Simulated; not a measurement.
# HgSe: stress in a strained cell

Aim: deform HgSe (zz strain of +1 %) and compute stress, forces and field gradients with LAPW, PAW and all-electron datasets made for the crystal.

Program: an electronic-structure code. Level of theory: DFT PBEsol, scalar-relativistic. These are calculated values, not measurements.

## (1) Starting point

The structure is cubic, space group F-43m (No. 216). The conventional cell has a = 6.072 Å, b = 6.072 Å, c = 6.072 Å, α = 90.00°, β = 90.00°, γ = 90.00°. Hg (site symmetry -43m) is surrounded by 4 Se at 2.63 Å. Se (site symmetry -43m) is surrounded by 4 Hg at 2.63 Å.

Coordinates:

```xyz
2
Lattice="0.0000 3.0360 3.0360 3.0360 0.0000 3.0360 3.0360 3.0360 0.0000" Properties=species:S:1:pos:R:3 pbc="T T T"
Hg    0.0000    0.0000    0.0000
Se    4.5540    4.5540    4.5540
```

Atoms are numbered in the order of the input: Hg1, Se2.

## (2) The deformed structure

Space group F-43m before, I-4m2 after.

## (3) All-electron LAPW

input.yaml

```yaml
crystal:
  lattice:
    - [0.0, 3.036, 3.06636]
    - [3.036, 0.0, 3.06636]
    - [3.036, 3.036, 0.0]
  atoms:
    - { symbol: Hg, position: [0.0, 0.0, 0.0] }
    - { symbol: Se, position: [0.75, 0.75, 0.75] }
kpoints:
  mp_grid: { grid: [8, 8, 8] }
  band_path:
    path:
      - [0.0, 0.0, 0.0]
      - [0.5, 0.0, 0.5]
      - [0.75, 0.25, 0.5]
      - [0.5, 0.5, 0.5]
      - [0.0, 0.0, 0.0]
      - [0.5, 0.5, 0.0]
      - [0.6274629938, 0.6274629938, 0.2549259876]
      - [0.3725370062, 0.3725370062, 0.7450740124]
      - [0.0, 0.0, 0.0]
    npoints: 5
scf:
  occupations: { method: fermi_dirac, width: 0.01 }
hamiltonian:
  xc: pbesol
  pseudopotentials: { kind: all_electron, lapw: { basis_error: 0.0005 } }
output:
  forces: true
  stress: true
  eigenvalues: true
```

Started as:

```
dft run input.yaml --threads 1 --pin off --max-ram 3072MiB --backend cpu --events-out ev --progress --plain --runs-dir out
```

Output:

```text
LAPW: plane waves up to 8.849 Å⁻¹, error target 5.0e-4 eV per atom; small_component_spin mean_spin; Se in spheres of 1.263 Å, 24 of its electrons in bands, Dirac shells []; Hg in spheres of 1.375 Å, 44 of its electrons in bands, Dirac shells []
Engine: dft
Pseudopotentials: kind: all_electron
Pseudopotential: Hg, LAPW, valence charge 44, Koelling and Harmon's equation, gaussian nucleus
Pseudopotential: Se, LAPW, valence charge 24, Koelling and Harmon's equation, gaussian nucleus
Functional definition: PBEsol
  exchange = pbesol_x
  correlation = pbesol_c
Crystal: 2 atoms, lattice volume = 56.527 Å³
Basis set: ecut = 298.3291946882968 eV, 645 PW (Γ), exchange–correlation at level 2
Bands: 41, of which v1, the nominal top of the filled ones, is band 34 counted from 1 (33 counted from 0)
Symmetry: 8 space group operations
Space group: I-4m2 (ITA 119), of the structure as read, at distance tolerance 3.8e-5 Å
k-points: 59 of 512 (time reversal used)
Non-local potential: Hg, projectors of the file, none
Non-local potential: Se, projectors of the file, none
Initial density: superposition of atomic densities (chi_scale 0.1, normalization cell, long waves kept (reshape's long-wave potential 0.00 eV rms))
Initial wavefunctions: plane waves of lowest kinetic energy (no species holds an atomic orbital)
Functional: x = pbesol(κ = 0.804, μ = 0.12345679012345678), c = pbesol(β = 0.046)
iter 1 solved again at ethr=1.01e-3 eV; its pass at ethr=1.00e-1 eV (dr2=6.85e-1 eV) is discarded
SCF iter   1: F=—  HF=-599765.954719 eV  |F-HF|=—  |Δ(HF+E_count)|=         —  Δρ=2.50e-2  dr2=6.85e-1  ethr=1.01e-3  ⟨swp⟩=2.1  Hψ=14932  notcnv=0
preconditioner: auto → none  [insulator: Δε(μ)=0.635 eV  Ē_g=13.209 eV  σ=0.010 eV  W_gap=0.53  n_scr=14 (ndim 8)  ℏωp=21.0 eV  f_vac=0.335  D(μ)=0.22/eV (n_scr^D=0)  ε∞_Penn≈3.5]
iter 2 solved again at ethr=4.24e-5 eV; its pass at ethr=1.01e-3 eV (dr2=2.88e-2 eV) is discarded
SCF iter   2: F=—  HF=-599765.695452 eV  |F-HF|=—  |Δ(HF+E_count)|=   2.59e-1  Δρ=7.01e-3  dr2=2.88e-2  ethr=4.24e-5  ⟨swp⟩=2.0  Hψ=12849  notcnv=0
SCF iter   3: F=—  HF=-599765.647530 eV  |F-HF|=—  |Δ(HF+E_count)|=   4.79e-2  Δρ=4.03e-3  dr2=7.96e-3  ethr=4.24e-5  ⟨swp⟩=3.0  Hψ=7578  notcnv=0
SCF iter   4: F=—  HF=-599765.645826 eV  |F-HF|=—  |Δ(HF+E_count)|=         —  Δρ=1.06e-3  dr2=4.77e-4  ethr=1.17e-5  ⟨swp⟩=2.0  Hψ=7434  notcnv=0
the basis was enlarged: its passes take 197.2 KiB over the memory plan, 1 of 1 planned eigensolver slots
SCF iter   5: F=—  HF=-599765.645718 eV  |F-HF|=—  |Δ(HF+E_count)|=   1.08e-4  Δρ=1.34e-4  dr2=5.26e-6  ethr=7.02e-7  ⟨swp⟩=2.0  Hψ=7022  notcnv=0
SCF iter   6: F=—  HF=-599765.645720 eV  |F-HF|=—  |Δ(HF+E_count)|=   1.75e-6  Δρ=2.97e-5  dr2=3.70e-7  ethr=7.73e-9  ⟨swp⟩=2.1  Hψ=7025  notcnv=0
SCF iter   7: F=-599765.645720 eV  HF=-599765.645720 eV  |F-HF|=2.40e-8  |Δ(HF+E_count)|=   1.71e-7  Δρ=5.41e-6  dr2=9.53e-9  ethr=5.44e-10  ⟨swp⟩=3.0  Hψ=7260  notcnv=0
SCF 1 converged in 7 iterations: F = -599765.645720 eV  dr2 = 9.53e-9
NSCF: frozen V_eff on 41 k-points
SCF converged after 7 iterations
Free energy (F): -599765.645720 eV
Harris-Foulkes:  -599765.645720 eV  (|F-HF|=2.40e-8)
Internal energy: -599765.645660 eV  (E = F + TS)
E sigma→0 (E₀):  -599765.645690 eV
Entropy (-TS):   -0.000060 eV (-0.030 meV/atom)
Fermi energy:    10.215058 eV
--- Per-component energies (eV) ---
  E_band       = -6533.114074
  E_kinetic    = 678146.303258
  E_xc         = -12339.027897
  E_electrostatic = -1265572.921021  (all electrons and nuclei)
  E_smearing   = -0.000060  (= −TS)
  E_closure    = 0.000000  (closes the sum)
  E_atoms      = -599760.826423  (free atoms, spherical and without spin; not in F)
  Σ components = -599765.645720   (vs F -599765.645720, Δ=0.00e0)
  Basis errors (estimates in eV, not in F): energy 2.1e-4 per atom: plane waves 2.0e-4 (1.2e-4 summed), levels above the bands 0.0e0, relativity 1.5e-8, radial functions 1.7e-5, core shells 3.2e-8; eigenvalues (radial functions only) 6.6e-7; not estimated: angular momenta, meshes, grids; target (lapw.basis_error) 5.0e-4; muffin-tin radii Se 1.263 Å, Hg 1.375 Å
--- Forces (eV/Å), atoms counted from 1 ---
  atom   1  Hg    -0.00000000    -0.00000000     0.00000000
  atom   2  Se     0.00000000     0.00000000     0.00000000
  max |Σ_I F_I| component: 9.71e-17 eV/Å
--- Stress (GPa, compression-positive) ---
        1.146396      -0.000000      -0.000000
       -0.000000       1.146396      -0.000000
       -0.000000      -0.000000       1.021170
  P = ⅓ Tr σ = 1.1047 GPa (11.047 kbar)
--- Band table (eV; the first three rows and the last of 59) ---
  k-point 0: bands = ["-334.3329", "-334.3315", "-334.3304", "-334.3294", "-334.3294", "-197.2388", "-136.9038", "-136.9026", "-136.9026", "-104.3036", "-82.2535", "-82.2535", "-82.2524", "-82.2516", "-82.2514", "-82.2514", "-82.2500", "-52.7159", "-52.7159", "-52.7159", "-37.3348", "-37.3348", "-37.3338", "-37.3318", "-37.3305", "-3.2520", "3.0597", "3.0645", "3.0645", "3.8007", "3.8106", "9.1685", "10.1814", "10.2144", "10.2144", "15.6387", "15.6398", "15.6398", "18.5110", "21.4397", "21.5841"]
  k-point 1: bands = ["-334.3329", "-334.3315", "-334.3304", "-334.3294", "-334.3294", "-197.2388", "-136.9038", "-136.9026", "-136.9026", "-104.3036", "-82.2535", "-82.2535", "-82.2524", "-82.2516", "-82.2514", "-82.2514", "-82.2500", "-52.7160", "-52.7159", "-52.7159", "-37.3348", "-37.3348", "-37.3338", "-37.3318", "-37.3305", "-3.1853", "3.0875", "3.0937", "3.0952", "3.7989", "3.8076", "8.3054", "10.0321", "10.0566", "10.7729", "15.2702", "15.8530", "15.8602", "19.5145", "20.5294", "20.6244"]
  k-point 2: bands = ["-334.3329", "-334.3315", "-334.3304", "-334.3294", "-334.3294", "-197.2388", "-136.9038", "-136.9026", "-136.9026", "-104.3036", "-82.2535", "-82.2535", "-82.2524", "-82.2516", "-82.2514", "-82.2514", "-82.2500", "-52.7161", "-52.7159", "-52.7159", "-37.3349", "-37.3348", "-37.3338", "-37.3318", "-37.3305", "-3.0193", "3.1579", "3.1635", "3.2283", "3.8059", "3.8109", "6.9280", "9.6746", "9.7048", "11.2067", "15.4545", "16.2274", "16.2575", "19.5687", "20.2563", "20.2911"]
  k-point 58: bands = ["-334.3329", "-334.3315", "-334.3304", "-334.3294", "-334.3294", "-197.2388", "-136.9038", "-136.9026", "-136.9026", "-104.3036", "-82.2535", "-82.2535", "-82.2524", "-82.2516", "-82.2514", "-82.2514", "-82.2500", "-52.7163", "-52.7160", "-52.7160", "-37.3348", "-37.3348", "-37.3340", "-37.3318", "-37.3304", "-2.6138", "3.2126", "3.5688", "3.5688", "3.9190", "4.1536", "5.0748", "7.9255", "7.9255", "12.9827", "13.1160", "18.4420", "19.9637", "19.9637", "21.7895", "23.1724"]
```

Wall time 64 s (1 thread of Arm Neoverse V1, shared host); peak memory 0.44 GiB.

This run gives: pressure 1.10 GPa; no gap.

(Part 1 of 2 ends here.)
